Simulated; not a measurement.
TePb2S under changes of volume

One of the cells (31.041 Å³/atom); the others are scaled copies at fixed shape and fractional positions:

```xyz
4
Lattice="2.2220 1.2829 7.2599 -2.2220 1.2829 7.2599 0.0000 -2.5657 7.2599" Properties=species:S:1:pos:R:3 pbc="T T T"
Pb    0.0000    0.0000    5.6254
Pb    0.0000    0.0000   16.1542
Te    0.0000    0.0000   10.8898
S     0.0000    0.0000    0.0000
```

The cell comes from a database or a generator and needn't be the stable form of this composition.

| Quantity | Value |
| --- | --- |
| Program | unnamed code |
| Functional | r2SCAN |
| Potentials or basis | built-in PAW |
| Cutoff | 500 eV (not typed: the program's choice for these potentials) |
| k mesh | 7 × 7 × 7 |
| Occupations | fermi-dirac, width 0.05 eV |
| Spin | no spin polarisation |

```csv
volume (Å³/atom),energy over the lowest point (meV/atom),pressure (GPa),gap on the mesh (eV),largest force (eV/Å)
29.179,?,?,?,?
29.800,2.62,1.2,0.94,0.047
30.420,0.00,0.1,0.99,0.033
31.041,1.33,-0.8,1.04,0.020
31.662,6.19,-1.7,1.08,0.008
32.283,14.21,-2.5,1.13,0.003
32.904,25.08,-3.1,1.16,0.013
```

**Question.** What does the run at 29.179 Å³/atom give?

**Answer.** Energy over the lowest point 9.62 meV/atom; pressure 2.4 GPa; gap on the mesh 0.88 eV; largest force 0.063 eV/Å.

Worked out: A Birch-Murnaghan fit of order 3 (a polynomial in V^(-2/3)) to the other rows has its minimum at 30.51 Å³/atom with B0 = V·E''(V) = 49 GPa and B' = 4.4 at fixed shape and positions, which overstates the stiffness. It gives 9.64 meV/atom at 29.179 Å³/atom, against the run's 9.62, and -dE/dV = 2.4 GPa, against 2.4. A straight line through the other rows of the gap, of slope 2.25 eV per unit of ln V (its deformation potential), extrapolates to 0.90 eV, against the run's 0.88.

Energies are extrapolated to zero smearing.

Caveats: odd divisions of the mesh miss points on the zone boundary, where band edges often lie, so the gap on the mesh can be too wide; spin-orbit coupling is left out, which as a rule narrows the gap of such compounds by several tenths of an eV; the PAW data sets come from PBE, with cores solved anew for the run's functional, which leaves a small shift of forces and pressure.

A mesh can miss the band edges.

Time and hardware: 7 timed runs behind this (r2SCAN single point; inputs of 4 atoms) took 8.7 to 12 s of wall time each (median 11 s), on 2 threads of AMD EPYC 7R13 (Zen 3). Launch command: `dft run input.yaml --threads 2 --pin off --max-ram 5632MiB --backend cpu --events-out ev --progress --plain --runs-dir out`. The hosts were shared, and the program was a development build.
